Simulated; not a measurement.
# InSi₃H₉: a spread of methods and bases, part 2 of 2

Gaussian basis; the settings change from run to run.

## Step 8: B3LYP5/def2-TZVPP

Set apart from the defaults: unrestricted orbitals, atoms shaken by 0.15 Å, relativity set to scalar.

File in.yaml:

```yaml
crystal:
  periodic: [false, false, false]
  atoms:
    - {symbol: Si, position_ang: [-0.547422, 2.349923, -0.972897]}
    - {symbol: In, position_ang: [-0.000595, -0.020487, -0.096348]}
    - {symbol: Si, position_ang: [2.197263, -0.399508, 1.537180]}
    - {symbol: Si, position_ang: [-1.487932, -2.010874, -0.577536]}
    - {symbol: H, position_ang: [-1.469788, 2.009907, -2.257454]}
    - {symbol: H, position_ang: [-1.514658, 2.947513, 0.093814]}
    - {symbol: H, position_ang: [0.620534, 3.295922, -1.296345]}
    - {symbol: H, position_ang: [2.646575, -1.526112, 1.367762]}
    - {symbol: H, position_ang: [3.431202, 0.718677, 1.465092]}
    - {symbol: H, position_ang: [1.691952, -0.267990, 2.855166]}
    - {symbol: H, position_ang: [-0.746775, -3.519207, -0.467138]}
    - {symbol: H, position_ang: [-2.466545, -2.263789, 0.555845]}
    - {symbol: H, position_ang: [-2.375849, -1.938762, -1.871898]}
basis:
  gaussian: {orbitals: def2-TZVPP}
magnetization: {spin_polarized: true, initial_magnetization: 0}
hamiltonian: {xc: {name: B3LYP5}, pseudopotentials: {relativity: scalar}}
output: {forces: true}
```

Started as:

```
$ dft run in.yaml --threads 2 --pin off --events-out ev --progress --plain --max-ram 32768MiB --backend cuda --devices 0, --max-vram 18GiB
```

Output:

```text
Functional definition: B3LYP5
  name "B3LYP5"
  cite "Stephens, Devlin, Chabalowski & Frisch, J. Phys. Chem. 98, 11623 (1994) doi:10.1021/j100096a001"
  cite "Becke, Phys. Rev. A 38, 3098 (1988) doi:10.1103/PhysRevA.38.3098"
  cite "Lee, Yang & Parr, Phys. Rev. B 37, 785 (1988) doi:10.1103/PhysRevB.37.785"
  cite "Vosko, Wilk & Nusair, Can. J. Phys. 58, 1200 (1980) doi:10.1139/p80-159"
  parameter a0 = 0.2
  parameter ax = 0.72
  parameter ac = 0.81
  exchange = (1 - a0 - ax)*slater_x + ax*b88_x + a0*exact_x
  correlation = (1 - ac)*vwn5_c + ac*lyp_c
1869 factors; their error is unknown
mean field evaluation 1: about -28990.7848 eV, gradient 1.8e1 eV
mean field evaluation 2: about -28991.2974 eV, gradient 1.7e1 eV
mean field evaluation 4: about -28992.9721 eV, gradient 8.8e-1 eV
mean field evaluation 8: about -28993.0377 eV, gradient 2.1e-1 eV
mean field evaluation 16: about -28993.0378 eV, gradient 5.7e-5 eV
mean field -28993.03783669 eV, -1065.4744883113 hartree, gradient 5.7e-5 eV, S^2 0.000000; 0 other end points of the search recorded, 0 dependent functions left out
the calculation of the forces begins
reference -28993.03821191 eV, -1065.4745021007 hartree; 36, 36 occupied and 266, 266 virtual orbitals, 1869 factors
Total energy: -28993.03821191 eV, -1065.4745021007 hartree
Relativity: scalar
Atom 0 at    -0.547422     2.349923    -0.972897 Å, force    -1.310821     0.096444    -0.727248 eV/Å
Atom 1 at    -0.000595    -0.020487    -0.096348 Å, force     1.315000     0.372155     0.595864 eV/Å
Atom 2 at     2.197263    -0.399508     1.537180 Å, force    -1.784387     8.906703    -0.487296 eV/Å
Atom 3 at    -1.487932    -2.010874    -0.577536 Å, force    -0.682949    -2.806336    -0.234933 eV/Å
Atom 4 at    -1.469788     2.009907    -2.257454 Å, force     1.056539     0.716120     1.213045 eV/Å
Atom 5 at    -1.514658     2.947513     0.093814 Å, force     0.758490    -0.194209    -0.801990 eV/Å
Atom 6 at     0.620534     3.295922    -1.296345 Å, force    -0.789316    -0.518284     0.157919 eV/Å
Atom 7 at     2.646575    -1.526112     1.367762 Å, force     3.185902    -7.600462    -1.094540 eV/Å
Atom 8 at     3.431202     0.718677     1.465092 Å, force    -1.599421    -1.419087    -0.099284 eV/Å
Atom 9 at     1.691952    -0.267990     2.855166 Å, force    -0.474180     0.047081     1.318633 eV/Å
Atom 10 at    -0.746775    -3.519207    -0.467138 Å, force    -0.724947     2.045302    -0.483160 eV/Å
Atom 11 at    -2.466545    -2.263789     0.555845 Å, force     0.213637     0.445400    -0.311247 eV/Å
Atom 12 at    -2.375849    -1.938762    -1.871898 Å, force     0.836454    -0.090828     0.954238 eV/Å
Dipole moment:     0.037726     0.097572    -0.070397 e Å
```

It took 10 s on 1 × H100 (card shared with other runs) with 2 threads of AMD EPYC 7R13, shared host; peak host memory 0.97 GiB.

Largest force 9.097 eV/Å, dipole 0.61 D, ⟨S²⟩ 0.000.

## Step 9: wPBEh/STO-3G

Options: finite nuclei.

File in.yaml:

```yaml
crystal:
  periodic: [false, false, false]
  atoms:
    - {symbol: Si, position_ang: [-0.594581, 2.325609, -0.947683]}
    - {symbol: In, position_ang: [0.041538, -0.017729, -0.064075]}
    - {symbol: Si, position_ang: [2.122302, -0.302775, 1.441376]}
    - {symbol: Si, position_ang: [-1.486419, -2.044156, -0.549074]}
    - {symbol: H, position_ang: [-1.373611, 2.267906, -2.215853]}
    - {symbol: H, position_ang: [-1.447642, 3.003928, 0.071560]}
    - {symbol: H, position_ang: [0.596541, 3.189463, -1.179452]}
    - {symbol: H, position_ang: [2.715026, -1.665861, 1.345013]}
    - {symbol: H, position_ang: [3.192021, 0.685971, 1.130402]}
    - {symbol: H, position_ang: [1.715892, -0.090715, 2.861426]}
    - {symbol: H, position_ang: [-0.736417, -3.330814, -0.574972]}
    - {symbol: H, position_ang: [-2.506237, -2.142383, 0.535832]}
    - {symbol: H, position_ang: [-2.218115, -1.913143, -1.839800]}
basis:
  gaussian: {orbitals: STO-3G, nuclear_model: gaussian}
hamiltonian: {xc: {name: wPBEh}}
```

Started as:

```
$ dft run in.yaml --threads 2 --pin off --events-out ev --progress --plain --max-ram 32768MiB --backend cpu
```

Output:

```text
Functional definition: wPBEh
  name "wPBEh"
  cite "Heyd, Scuseria & Ernzerhof, J. Chem. Phys. 118, 8207 (2003) doi:10.1063/1.1564060"
  cite "Krukau, Vydrov, Izmaylov & Scuseria, J. Chem. Phys. 125, 224106 (2006) doi:10.1063/1.2404663"
  cite "Heyd & Scuseria, J. Chem. Phys. 120, 7274 (2004) doi:10.1063/1.1668634"
  cite "Ernzerhof & Perdew, J. Chem. Phys. 109, 3313 (1998) doi:10.1063/1.476928"
  cite "Perdew, Burke & Ernzerhof, Phys. Rev. Lett. 77, 3865 (1996) doi:10.1103/PhysRevLett.77.3865"
  parent pbe
  parameter a = 0.25
  parameter omega = 0.11/bohr
  exchange = wpbe_x - a*pbe_x_sr(omega) + a*exact_x_sr(omega)
  correlation = pbe_c
772 factors; integrals over basis functions are off by at most 4.6e-5 eV
97 factors; integrals over basis functions are off by at most 2.3e-7 eV
mean field evaluation 1: about -178178.8670 eV, gradient 1.8e1 eV
mean field evaluation 2: about -178179.5601 eV, gradient 1.2e1 eV
mean field evaluation 4: about -178180.1104 eV, gradient 1.9e-1 eV
mean field evaluation 8: about -178180.0649 eV, gradient 9.5e-4 eV
mean field -178180.06489147 eV, -6547.9966099756 hartree, gradient 4.1e-5 eV, S^2 0.000000; 0 other end points of the search recorded, 0 dependent functions left out
reference -178180.06492024 eV, -6547.9966110331 hartree; 50, 50 occupied and 13, 13 virtual orbitals, 772 factors
Total energy: -178180.06492024 eV, -6547.9966110331 hartree
```

Run time: 1.4 s. Hardware: 2 threads of AMD EPYC 7R13, shared host.

## Step 10: BLYP/def2-TZVP

This run has unrestricted orbitals, atoms shaken by 0.08 Å, high accuracy.

File in.yaml:

```yaml
crystal:
  periodic: [false, false, false]
  atoms:
    - {symbol: Si, position_ang: [-0.620724, 2.310762, -0.955426]}
    - {symbol: In, position_ang: [0.311062, 0.011920, -0.073359]}
    - {symbol: Si, position_ang: [1.998381, -0.234097, 1.485253]}
    - {symbol: Si, position_ang: [-1.474856, -2.156288, -0.521230]}
    - {symbol: H, position_ang: [-1.287822, 2.310439, -2.261403]}
    - {symbol: H, position_ang: [-1.497020, 2.897188, 0.089090]}
    - {symbol: H, position_ang: [0.552059, 3.115545, -1.129987]}
    - {symbol: H, position_ang: [2.711958, -1.668948, 1.255589]}
    - {symbol: H, position_ang: [3.290012, 0.685121, 1.195652]}
    - {symbol: H, position_ang: [1.814526, -0.019495, 2.945387]}
    - {symbol: H, position_ang: [-0.851483, -3.268401, -0.536833]}
    - {symbol: H, position_ang: [-2.443453, -2.299507, 0.562805]}
    - {symbol: H, position_ang: [-2.133666, -1.954760, -1.851908]}
basis:
  gaussian: {orbitals: def2-TZVP}
magnetization: {spin_polarized: true, initial_magnetization: 0}
hamiltonian: {xc: {name: BLYP}}
accuracy: high
```

The command is unchanged.

Output:

```text
Functional definition: BLYP
  name "BLYP"
  cite "Becke, Phys. Rev. A 38, 3098 (1988) doi:10.1103/PhysRevA.38.3098"
  cite "Lee, Yang & Parr, Phys. Rev. B 37, 785 (1988) doi:10.1103/PhysRevB.37.785"
  parameter beta = 0.0042
  parameter a = 0.04918
  parameter b = 0.132
  parameter c = 0.2533
  parameter d = 0.349
  exchange = b88_x(beta = beta)
  correlation = lyp_c(a = a, b = b, c = c, d = d)
4179 factors; integrals over basis functions are off by at most 2.3e-8 eV
mean field evaluation 1: about -28945.7274 eV, gradient 2.5e1 eV
mean field evaluation 2: about -28943.7813 eV, gradient 3.2e1 eV
mean field evaluation 4: about -28950.2638 eV, gradient 2.5e0 eV
mean field evaluation 8: about -28950.2868 eV, gradient 3.9e-2 eV
mean field evaluation 16: about -28950.2869 eV, gradient 3.5e-5 eV
mean field -28950.28685133 eV, -1063.9034185773 hartree, gradient 3.5e-8 eV, S^2 0.000000; 0 other end points of the search recorded, 0 dependent functions left out
reference -28950.28693291 eV, -1063.9034215750 hartree; 36, 36 occupied and 179, 179 virtual orbitals, 4179 factors
Total energy: -28950.28693291 eV, -1063.9034215750 hartree
```

It took 21 s on 2 threads of AMD EPYC 7R13, shared host; peak memory 1.4 GiB.

⟨S²⟩ 0.000.

## Step 11: All runs side by side

```tsv
level	charge	multiplicity	geometry	functions	energy (eV)	time
revPBE/def2-TZVPP	0	1	relaxed	302	-28950.409	7 s
rPW86-PBE/def2-mTZVP	1	2	relaxed	129	-29019.770	59 s
B3LYP/def2-mTZVPP	0	1	scaled	162	-28955.374	7 s
wB97X-V/def2-TZVPD	1	2	relaxed	266	-28940.833	8.1 min
B2GP-PLYP/def2-mTZVP	1	2	relaxed	129	-28919.735	35 s
RPA/x2c-TZVPPall	0	1	shaken, point charge	312	-183767.431	20 s
B3LYP5/def2-TZVPP	0	1	shaken	302	-28993.038	10 s
wPBEh/STO-3G	0	1	relaxed	63	-178180.065	1.4 s
BLYP/def2-TZVP	0	1	shaken	215	-28950.287	21 s
```

## Step 12: What came out

This closing draws on all 2 parts.

```
                                         quantity                        value
                                             runs                            9
                                         quickest          wPBEh/STO-3G, 1.4 s
                                          slowest  wB97X-V/def2-TZVPD, 8.1 min
spread of total energies, same state and geometry                  149229.7 eV
```

In words: Run time spans a factor of 343, from wPBEh/STO-3G to wB97X-V/def2-TZVPD. The jobs differ in tasks and options as well as level. The totals spread over 149230 eV; they can't be compared across methods or bases. At the PBE0-D4/def2-TZVP geometry and in the same state, runs without warnings or point charges leave forces up to 0.19 eV/Å (revPBE/def2-TZVPP), against 9.1 eV/Å where the atoms were moved.
